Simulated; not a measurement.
# WCl (sextet): one geometry, many settings

What do other methods and options give for WCl (sextet) at this geometry, and how long do they take?

Method: the settings change from run to run; program: unnamed code, Gaussian basis.

22 further runs of the same task are left out: 5 for a known fault of the program, 7 that didn't finish, 10 set aside as unsound or not needed.

### Step 1. The geometry

The geometry is a PBE0/def2-TZVP stationary point (not a proven minimum) of the parent state, kept for this charge and spin. No spin-orbit coupling is included. Elements past krypton take def2 core potentials.

2 atoms, charge 0, spin multiplicity 6.

Atoms are counted from 1 here; the program's logs count them from 0.

Bond lengths: W1–Cl2 2.233 Å.

Coordinates:

| atom | x (Å) | y (Å) | z (Å) |
| --- | --- | --- | --- |
| W1 | 0.0000 | 0.0000 | 0.0000 |
| Cl2 | 0.0000 | 0.0000 | 2.2330 |

### Step 2. CCSD(T)/def2-SVP

File in.yaml:

```yaml
crystal:
  periodic: [false, false, false]
  atoms:
    - {symbol: W, position_ang: [0.000000, 0.000000, 0.000000]}
    - {symbol: Cl, position_ang: [0.000000, 0.000000, 2.233000]}
basis:
  gaussian: {orbitals: def2-SVP}
magnetization: {spin_polarized: true, initial_magnetization: 5}
hamiltonian: {xc: {name: r2SCAN}}
correlation: {method: ccsd_t, electrons: outside_noble_gas}
output: {forces: true}
```

Run with:

```sh
$ dft run in.yaml --threads 1 --pin off --events-out ev --progress --plain --max-ram 2393MiB
```

The program printed, shortened:

```text
Functional definition: r2SCAN
  name "r2SCAN"
  cite "Furness, Kaplan, Ning, Perdew & Sun, J. Phys. Chem. Lett. 11, 8208 (2020) doi:10.1021/acs.jpclett.0c02405"
  cite "Furness, Kaplan, Ning, Perdew & Sun, J. Phys. Chem. Lett. 11, 9248 (2020) doi:10.1021/acs.jpclett.0c03077"
  parent r2scan
[...]
475 factors; integrals over basis functions are off by at most 1.2e-3 eV
[...]
mean field -14342.70568590 eV, -527.0847121218 hartree, gradient 1.4e-6 eV, S^2 8.763493; 4 other end points of the search recorded, 0 dependent functions left out
9 core orbitals not correlated: weight in the atoms' cores, before any rotation towards them, 0.996 or more for the frozen orbitals, at most 0.003 for the correlated occupied ones
reference -14306.35804144 eV, -525.7489608253 hartree; 9, 4 occupied and 32, 37 virtual orbitals, 475 factors
second order -5.84936738 eV of doubles, -0.24330960 eV of singles
cycle   1  -6.10259980 eV  change   -1.7e-2 eV  update   8.0e-2
[...]
cycle  14  -6.28019622 eV  change    3.4e-7 eV  update   4.2e-7
perturbative correction -0.16527233 eV, -0.0060736463 hartree
[...]
Total energy: -14312.80351000 eV, -525.9858274259 hartree
Atom 0 at     0.000000     0.000000     0.000000 Å, force     0.000000    -0.000000    -1.533034 eV/Å
Atom 1 at     0.000000     0.000000     2.233000 Å, force     0.000000    -0.000000     1.533034 eV/Å
Dipole moment:     0.000000     0.000000    -0.653173 e Å
```

Run time: 15 s. Hardware: 1 thread of Arm Neoverse V2, shared host.

From the report: ⟨S²⟩ of the determinant 8.763 (pure sextet: 8.75); correlation -6.4455 eV; T1 0.016; largest double amplitude 0.04. The orbitals are Kohn-Sham ones, so correlation energy and T1 don't compare with those on Hartree-Fock orbitals.

### Step 3. CISD/def2-SVP

File in.yaml:

```yaml
crystal:
  periodic: [false, false, false]
  atoms:
    - {symbol: W, position_ang: [0.000000, 0.000000, 0.000000]}
    - {symbol: Cl, position_ang: [0.000000, 0.000000, 2.233000]}
basis:
  gaussian: {orbitals: def2-SVP}
magnetization: {spin_polarized: false, initial_magnetization: 5}
correlation: {active_space: {ras: {orbitals: [4, 5, 32], electrons: 13, max_holes: 2, max_particles: 2}, fixed_orbitals: true}}
accuracy: high
output: {forces: true}
```

Same command.

The program printed, shortened:

```text
Functional definition: HF
  name "HF"
  cite "Fock, Z. Phys. 61, 126 (1930) doi:10.1007/BF01340294"
  parent pbe
[...]
936 factors; integrals over basis functions are off by at most 4.0e-9 eV
[...]
mean field -14306.63999877 eV, -525.7593225658 hartree, gradient 2.6e-8 eV, S^2 8.750000; 9 other end points of the search recorded, 0 dependent functions left out
reference -14306.63999877 eV, -525.7593225658 hartree; 18, 13 occupied and 32, 37 virtual orbitals, 936 factors
state -14312.24493647 eV, -525.9653002271 hartree
[...]
Total energy: -14312.24493647 eV, -525.9653002271 hartree
Atom 0 at     0.000000     0.000000     0.000000 Å, force    -0.000000    -0.000000    -1.632023 eV/Å
Atom 1 at     0.000000     0.000000     2.233000 Å, force     0.000000     0.000000     1.632023 eV/Å
Dipole moment:    -0.000000     0.000000    -0.734079 e Å
```

Run time: 20 s. Hardware: 1 thread of Arm Neoverse V2, shared host.

From the report: 206,352 determinants.

### Step 4. CISD/def2-mTZVP

File in.yaml:

```yaml
crystal:
  periodic: [false, false, false]
  atoms:
    - {symbol: W, position_ang: [0.000000, 0.000000, 0.000000]}
    - {symbol: Cl, position_ang: [0.000000, 0.000000, 2.233000]}
basis:
  gaussian: {orbitals: def2-mTZVP, fitting: {mean_field: def2-universal-jkfit}}
magnetization: {spin_polarized: false, initial_magnetization: 5}
correlation: {active_space: {ras: {orbitals: [4, 5, 40], electrons: 13, max_holes: 2, max_particles: 2}, fixed_orbitals: true}}
```

Launched as before.

The program printed:

```text
Functional definition: HF
  name "HF"
  cite "Fock, Z. Phys. 61, 126 (1930) doi:10.1007/BF01340294"
  parent pbe
  exchange = exact_x
  correlation = 0
355 factors; integrals over basis functions are off by at most 2.7e-2 eV
mean field evaluation 1: about -14309.3417 eV, gradient 1.1e1 eV
mean field evaluation 2: about -14310.2808 eV, gradient 8.4e0 eV
mean field evaluation 4: about -14310.5306 eV, gradient 5.0e-1 eV
mean field evaluation 8: about -14308.3284 eV, gradient 1.3e1 eV
mean field evaluation 16: about -14310.5226 eV, gradient 3.2e-1 eV
mean field evaluation 32: about -14310.5325 eV, gradient 1.1e-6 eV
mean field -14310.53250874 eV, -525.9023696691 hartree, gradient 1.1e-6 eV, S^2 8.750000; 7 other end points of the search recorded, 0 dependent functions left out
reference -14310.53250874 eV, -525.9023696691 hartree; 18, 13 occupied and 40, 45 virtual orbitals, 355 factors
state -14315.54129328 eV, -526.0864391056 hartree
Total energy: -14315.54129328 eV, -526.0864391056 hartree
```

Run time: 24 s. Hardware: 1 thread of Arm Neoverse V2, shared host.

From the report: 322,736 determinants.

### Step 5. The runs in one table

| level | correlated | functions | energy (eV) | time |
| --- | --- | --- | --- | --- |
| CCSD(T)/def2-SVP (on r2SCAN orbitals) | outside noble gas | 50 | -14312.8035 | 15 s |
| CISD/def2-SVP | outside noble gas | 50 | -14312.2449 | 20 s |
| CISD/def2-mTZVP | outside noble gas | 58 | -14315.5413 | 24 s |

### Step 6. Outcome

| quantity | value |
| --- | --- |
| runs | 3 |
| quickest | CCSD(T)/def2-SVP (on r2SCAN orbitals), 15 s |
| slowest | CISD/def2-mTZVP, 24 s |

In words: Total energies in different bases, with other cores or another treatment of relativity can't be set against each other. The times lie within a factor of two.
